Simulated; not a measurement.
# Nb2CS2(001) (R-3m bulk, slab 13 Å thick): relaxation and tunnelling images

The task: relax Nb2CS2(001) (R-3m bulk, slab 13 Å thick) and compute the vacuum tail of its states by energy, as an STM tip samples it.

Program: an electronic-structure code. Level of theory: DFT PBEsol+D3(BJ), scalar-relativistic, plane waves, PAW. These are calculated values, not measurements.

## 1. The starting structure

Symmetry: P-3m1, No. 164, trigonal system. Conventional cell: a = 3.274 Å, b = 3.274 Å, c = 31.751 Å, α = 90.00°, β = 90.00°, γ = 120.00°. S (site symmetry 3m) has 3 Nb at 2.47 Å as nearest neighbours. Nb (site symmetry 3m) has 3 C at 2.16 Å and 3 S at 2.47 Å as nearest neighbours. C (site symmetry 3m) is surrounded by 6 Nb at 2.16 Å.

As a file:

```cif
data_structure
_symmetry_space_group_name_H-M 'P-3m1'
_symmetry_Int_Tables_number 164
_cell_length_a 3.2740
_cell_length_b 3.2740
_cell_length_c 31.7511
_cell_angle_alpha 90.000
_cell_angle_beta 90.000
_cell_angle_gamma 120.000
_cell_volume 294.74
loop_
_atom_site_label
_atom_site_type_symbol
_atom_site_symmetry_multiplicity
_atom_site_Wyckoff_symbol
_atom_site_fract_x
_atom_site_fract_y
_atom_site_fract_z
_atom_site_occupancy
S1 S 2 c 0.00000 0.00000 0.28345 1
Nb1 Nb 2 d 0.33333 0.66667 0.33371 1
C1 C 2 d 0.66667 0.33333 0.36633 1
Nb2 Nb 2 c 0.00000 0.00000 0.39895 1
S2 S 2 d 0.33333 0.66667 0.44921 1
```

Slab cut from the bulk at the bulk's listed lattice constants, lower half held.

## 2. Relaxing the atoms

input.yaml

```yaml
crystal:
  lattice:
    - [3.27399689, 0.0, 0.0]
    - [-1.63699845, 2.83536448, 0.0]
    - [0.0, 0.0, 31.7510948958]
  atoms:
    - { symbol: S, position: [0.0, 0.0, 0.283454792] }
    - { symbol: Nb, position: [0.33333333, 0.66666667, 0.3337146715] }
    - { symbol: C, position: [0.66666667, 0.33333333, 0.3663301212] }
    - { symbol: Nb, position: [0.0, 0.0, 0.3989455709] }
    - { symbol: S, position: [0.33333333, 0.66666667, 0.4492054505] }
    - { symbol: S, position: [0.66666667, 0.33333333, 0.5507945495] }
    - { symbol: Nb, position: [0.0, 0.0, 0.6010544291] }
    - { symbol: C, position: [0.33333333, 0.66666667, 0.6336698788] }
    - { symbol: Nb, position: [0.66666667, 0.33333333, 0.6662853285] }
    - { symbol: S, position: [0.0, 0.0, 0.716545208] }
basis:
  ecutwfc: 420.0
  fft_grid_basis: typed
kpoints:
  mp_grid: { grid: [9, 9, 1] }
hamiltonian:
  xc: pbesol
  dispersion: d3bj
  pseudopotentials: { kind: paw }
scf:
  occupations: { method: gaussian, width: 0.05 }
output:
  forces: true
  eigenvalues: true
efield:
  axis: 3
  dipole_correction: true
  ramp_width: 0.04
relax:
  adjacent_minimum: "off"
  f_tol: 0.04
  max_steps: 40
  constraints: [{ sites: [0, 1, 2, 3, 4] }]
```

Started as:

```console
dft run input.yaml --threads 1 --pin off --max-ram 2211MiB --backend cpu --events-out ev --progress --plain --runs-dir out
```

Output:

```text
Warning: RAYON_NUM_THREADS=1 ignored (pool sized by the plan → 1); use --threads N
Engine: dft, aarch64-unknown-linux-gnu
Pseudopotentials: kind: paw
Pseudopotential: S, paw, valence charge 6, recommended cutoff 420 eV (normal), S.paw
Pseudopotential: Nb, paw, valence charge 13, recommended cutoff 420 eV (normal), Nb.paw
Pseudopotential: C, paw, valence charge 4, recommended cutoff 420 eV (normal), C.paw
Functional definition: PBEsol
  exchange = pbesol_x
  correlation = pbesol_c
Crystal: 10 atoms, lattice volume = 294.745 Å³
Basis set: ecut = 420 eV, 5891 PW (Γ), exchange–correlation on 48×48×432 points (8 copies of the dense FFT grid, shifted against one another)
Bands: 52, of which v1, the nominal top of the filled ones, is band 42 counted from 1 (41 counted from 0)
Symmetry: 6 space group operations
k-points: 12 of 81 (time reversal used)
Non-local potential: S, projectors of the file, l = 0: 2, l = 1: 2, l = 2: 2
Non-local potential: Nb, projectors of the file, l = 0: 3, l = 1: 2, l = 2: 2, l = 3: 1
Non-local potential: C, projectors of the file, l = 0: 2, l = 1: 2, l = 2: 1
PAW form: soft (Blöchl's): semilocal exchange-correlation on the pseudo side does not see the compensation charge
PAW frozen core: S, regenerated for the run's functional, and the local potential with it (the file was generated under x = pbe(κ = 0.804, μ = 0.2195149727645171), c = pbe(β = 0.06672455060314922))
PAW frozen core: Nb, regenerated for the run's functional, and the local potential with it (the file was generated under x = pbe(κ = 0.804, μ = 0.2195149727645171), c = pbe(β = 0.06672455060314922))
PAW frozen core: C, regenerated for the run's functional, and the local potential with it (the file was generated under x = pbe(κ = 0.804, μ = 0.2195149727645171), c = pbe(β = 0.06672455060314922))
PAW one-centre angular grid: S, 110 points (default); XC on 64 Gauss nodes
PAW one-centre angular grid: Nb, 590 points (default); XC on 64 Gauss nodes
PAW one-centre angular grid: C, 110 points (default); XC on 64 Gauss nodes
Initial density: superposition of atomic densities (neutral atoms: chi_scale 0, normalization atom), corrected by the library's trained network
Initial wavefunctions: pseudopotential atomic-orbital guess
Functional: x = pbesol(κ = 0.804, μ = 0.12345679012345678), c = pbesol(β = 0.046)
SCF iter   1: F=—  HF=-22026.943905 eV  |F-HF|=—  |Δ(HF+E_count)|=         —  Δρ=4.86e-3  dr2=9.21e-2  ethr=1.77e-3  p=0.000 e·Å  D=1.17e-13 V/Å  ΔV_dip=-0.00 eV  dr2_dipole=3.82e-7  V_vac-E_F(+/−)=6.13/6.13 eV  ⟨swp⟩=8.2  Hψ=2989  notcnv=0  defer=1
efield: sawtooth ramp at fractional position 0.9800 (placed from the atoms, in the widest stretch of the axis that holds none; the zero of the levels goes with the place), width 0.0400; the density the first Hamiltonian is built on has a dipole p = 0.000 e·Å; the dipole correction subtracts the counter field D = 1.17e-13 V/Å, which shifts the + side's vacuum level by -0.00 eV against the − side's; the planar-averaged density in the ramp window peaks in size at 1.3e-5 e/Å³
preconditioner: auto → LDOS  [insulator: Δε(μ)=0.072 eV  Ē_g=7.656 eV  σ=0.050 eV  W_gap=0.69  n_scr=22 (ndim 8)  ℏωp=15.6 eV  f_vac=0.470  D(μ)=1.99/eV (n_scr^D=10)  ε∞_Penn≈5.2  β→1.0]
SCF iter   2: F=—  HF=-22026.940223 eV  |F-HF|=—  |Δ(HF+E_count)|=   3.68e-3  Δρ=2.64e-3  dr2=5.59e-2  ethr=1.10e-4  p=0.000 e·Å  D=4.45e-5 V/Å  ΔV_dip=-0.00 eV  dr2_dipole=4.74e-7  V_vac-E_F(+/−)=5.91/5.91 eV  ⟨swp⟩=3.2  Hψ=1551  notcnv=0  defer=58
SCF iter   3: F=—  HF=-22026.932439 eV  |F-HF|=—  |Δ(HF+E_count)|=   7.78e-3  Δρ=9.45e-4  dr2=7.80e-3  ethr=6.65e-5  p=0.000 e·Å  D=2.13e-6 V/Å  ΔV_dip=-0.00 eV  dr2_dipole=5.76e-8  V_vac-E_F(+/−)=6.03/6.03 eV  ⟨swp⟩=2.0  Hψ=893  notcnv=0  defer=58
SCF iter   4: F=—  HF=-22026.931311 eV  |F-HF|=—  |Δ(HF+E_count)|=   1.13e-3  Δρ=1.73e-4  dr2=2.03e-4  ethr=9.28e-6  p=0.000 e·Å  D=6.38e-7 V/Å  ΔV_dip=-0.00 eV  dr2_dipole=4.25e-9  V_vac-E_F(+/−)=5.99/5.99 eV  ⟨swp⟩=2.2  Hψ=884  notcnv=0  defer=58
SCF iter   5: F=—  HF=-22026.931277 eV  |F-HF|=—  |Δ(HF+E_count)|=   3.46e-5  Δρ=7.66e-5  dr2=4.67e-5  ethr=2.41e-7  p=0.000 e·Å  D=8.54e-7 V/Å  ΔV_dip=-0.00 eV  dr2_dipole=1.62e-10  V_vac-E_F(+/−)=5.98/5.98 eV  ⟨swp⟩=3.4  Hψ=1188  notcnv=0  defer=58
SCF iter   6: F=-22026.931272 eV  HF=-22026.931274 eV  |F-HF|=1.44e-6  |Δ(HF+E_count)|=   3.28e-6  Δρ=2.17e-5  dr2=2.62e-6  ethr=4.76e-8  p=0.000 e·Å  D=1.07e-7 V/Å  ΔV_dip=-0.00 eV  dr2_dipole=4.22e-11  V_vac-E_F(+/−)=5.98/5.98 eV  ⟨swp⟩=12.4  Hψ=3018  notcnv=0
SCF 1 converged in 6 iterations: F = -22026.931272 eV  dr2 = 2.62e-6
relax step   1: F+E_penalty+E_count = -22026.93127213 eV  Δ(F+E_penalty+E_count) = +0.000e0 eV  max|allowed force component| = 3.315e0 eV/Å  Δτ_max = 0.0000 Å  (6 SCF iters, dr2 threshold 4.00e-5 eV, accepted)
[... from here on, the SCF cycles and remarks between the steps are left out ...]
relax step   2: F+E_penalty+E_count = -22027.43650982 eV  Δ(F+E_penalty+E_count) = -5.052e-1 eV  max|allowed force component| = 9.549e-1 eV/Å  Δτ_max = 0.1926 Å  (8 SCF iters, dr2 threshold 1.00e-4 eV, accepted)
relax step   3: F+E_penalty+E_count = -22027.50490026 eV  Δ(F+E_penalty+E_count) = -6.839e-2 eV  max|allowed force component| = 8.048e-2 eV/Å  Δτ_max = 0.1928 Å  (7 SCF iters, dr2 threshold 5.70e-5 eV, accepted)
relax step   4: F+E_penalty+E_count = -22027.54333002 eV  Δ(F+E_penalty+E_count) = -3.843e-2 eV  max|allowed force component| = 1.244e-1 eV/Å  Δτ_max = 0.1969 Å  (10 SCF iters, accepted)
relax step   5: F+E_penalty+E_count = -22027.57033775 eV  Δ(F+E_penalty+E_count) = -2.701e-2 eV  max|allowed force component| = 3.594e-2 eV/Å  Δτ_max = 0.1907 Å  (9 SCF iters, accepted)
relax step   6: F+E_penalty+E_count = -22027.57378219 eV  Δ(F+E_penalty+E_count) = -3.444e-3 eV  max|allowed force component| = 9.685e-2 eV/Å  Δτ_max = 0.1927 Å  (10 SCF iters, accepted)
relax step   7: F+E_penalty+E_count = -22027.57618590 eV  Δ(F+E_penalty+E_count) = -2.404e-3 eV  max|allowed force component| = 4.536e-2 eV/Å  Δτ_max = 0.0656 Å  (8 SCF iters, accepted)
relax step   8: F+E_penalty+E_count = -22027.57629582 eV  Δ(F+E_penalty+E_count) = -1.099e-4 eV  max|allowed force component| = 1.120e-2 eV/Å  Δτ_max = 0.0075 Å  (6 SCF iters, accepted)
SCF converged after 6 iterations
Free energy (F): -22027.576296 eV
Harris-Foulkes:  -22027.576296 eV  (|F-HF|=5.35e-9)
Internal energy: -22027.570219 eV  (E = F + TS)
E sigma→0 (E₀):  -22027.573258 eV
Entropy (-TS):   -0.006077 eV (-0.608 meV/atom)
Fermi energy:    3.877255 eV
Dipole field:    D = 0.007946 V/Å  (p = 0.012942 e·Å, saw-weighted, corrected)
Work function:   Φ+ = 5.6418 eV   Φ− = 5.8941 eV
Levels:          The Fermi level and band energies are counted from a zero that moves with the ramp; work functions are not
--- Per-component energies (eV) ---
  E_band       = -1154.439807
  E_kinetic    = 2197.697782
  E_local      = -108369.283181  (includes V_loc(G=0)·N_el)
  E_nonlocal   = 647.025493
  E_hartree    = 53082.026848
  E_xc         = -1186.455933
  E_vxc        = -1329.502544  (∫ρ·V_xc dr)
  E_paw        = -14595.428437  (= ΣΔE_a)
  E_vpaw       = -464.674995  (= ΣTr[D̂ρ^β])
  E_aug_tail   = 0.000040  (compensation charges beyond the density's cutoff)
  E_efield     = 0.000051  (sawtooth field / dipole correction)
  E_vefield    = 0.220613  (∫n·V_field dr)
  E_ewald      = 46199.545111
  E_disp       = -3.742826  (pairwise vdW)
  E_core_change = 1.044834  (= ΣΔE_core)
  E_smearing   = -0.006077  (= −TS)
  E_closure    = -0.000000  (closes the sum)
  Σ components = -22027.576296   (vs F -22027.576296, Δ=0.00e0)
--- Forces (eV/Å), atoms counted from 1 ---
  atom   1  S      0.00000000    -0.00000000    -0.69598131
  atom   2  Nb    -0.00000000    -0.00000000    -3.18618278
  atom   3  C     -0.00000000     0.00000000     0.01346695
  atom   4  Nb     0.00000000     0.00000000     3.35245622
  atom   5  S     -0.00000000     0.00000000     0.51558891
  atom   6  S      0.00000000     0.00000000    -0.01119901
  atom   7  Nb    -0.00000000    -0.00000000     0.00961039
  atom   8  C      0.00000000     0.00000000     0.00766246
  atom   9  Nb     0.00000000     0.00000000    -0.00750334
  atom  10  S      0.00000000    -0.00000000     0.00205624
  max |Σ_I F_I| component: 2.53e-5 eV/Å
--- Band table (eV; the first three rows and the last of 12) ---
  k-point 0: bands = ["-51.5497", "-51.4509", "-51.2897", "-51.0717", "-27.9758", "-27.8962", "-27.4894", "-27.4894", "-27.4097", "-27.3974", "-27.3974", "-27.2875", "-27.2875", "-27.0722", "-27.0722", "-26.9889", "-10.4290", "-9.8816", "-9.6646", "-9.2833", "-7.3218", "-7.0458", "-3.0166", "-2.5539", "-1.6000", "-1.6000", "-0.8842", "-0.8842", "-0.2539", "0.9908", "1.6949", "1.6949", "1.7577", "1.8956", "1.8956", "2.5543", "2.5543", "2.9929", "2.9929", "3.0494", "3.7328", "3.7328", "3.9466", "3.9466", "4.0231", "4.7130", "5.3340", "5.3340", "6.0286", "6.0878", "6.0878", "6.2168"]
[... 3 lines left out ...]
--- Relaxed structure (8 steps of the walk, 8 accepted, 0 SCFs on fresh bases) ---
  F+E_penalty+E_count = -22027.57629582 eV   max|allowed force component| = 1.120e-2 eV/Å
  atoms:
    - { symbol: S, position: [0.0, 0.0, 0.2834547920000001] }
    - { symbol: Nb, position: [0.3333333333333334, 0.6666666666666667, 0.3337146715000001] }
    - { symbol: C, position: [0.6666666666666666, 0.33333333333333337, 0.36633012120000014] }
    - { symbol: Nb, position: [0.0, 0.0, 0.39894557090000016] }
    - { symbol: S, position: [0.3333333333333334, 0.6666666666666667, 0.4492054505000001] }
    - { symbol: S, position: [0.6666666666666666, 0.33333333333333337, 0.5255377486698869] }
    - { symbol: Nb, position: [-3.819048707252957e-18, -1.425288381204825e-17, 0.5758773593795493] }
    - { symbol: C, position: [0.3333333333333334, 0.6666666666666667, 0.6128558614794735] }
    - { symbol: Nb, position: [0.6666666666666666, 0.33333333333333337, 0.6496915446780105] }
    - { symbol: S, position: [-2.4333156058978005e-18, -9.08125747206085e-18, 0.7005035805273783] }
```

It took 5.2 min on 1 thread of Arm Neoverse N1, shared host; peak memory 0.52 GiB.

Step by step:

| step | E - E(step 1) (eV/cell) | largest force component (eV/Å) |
| --- | --- | --- |
| 1 | 0.0000 | 3.3155 |
| 2 | -0.5052 | 0.9549 |
| 3 | -0.5736 | 0.0805 |
| 4 | -0.6121 | 0.1244 |
| 5 | -0.6391 | 0.0359 |
| 6 | -0.6425 | 0.0968 |
| 7 | -0.6449 | 0.0454 |
| 8 | -0.6450 | 0.0112 |

Step 1 is the start.

A dipole layer in the vacuum cancels the field that periodic copies would set up if the slab's two faces differ.

Atoms 1, 2, 3, 4, 5 (counted from 1; the input counts from 0) are held at their places.

From the log: work function 5.64 eV (top face), 5.89 eV (bottom face); dipole along +c 0.013 e·Å per cell.

(Continued in part 2 of 2.)
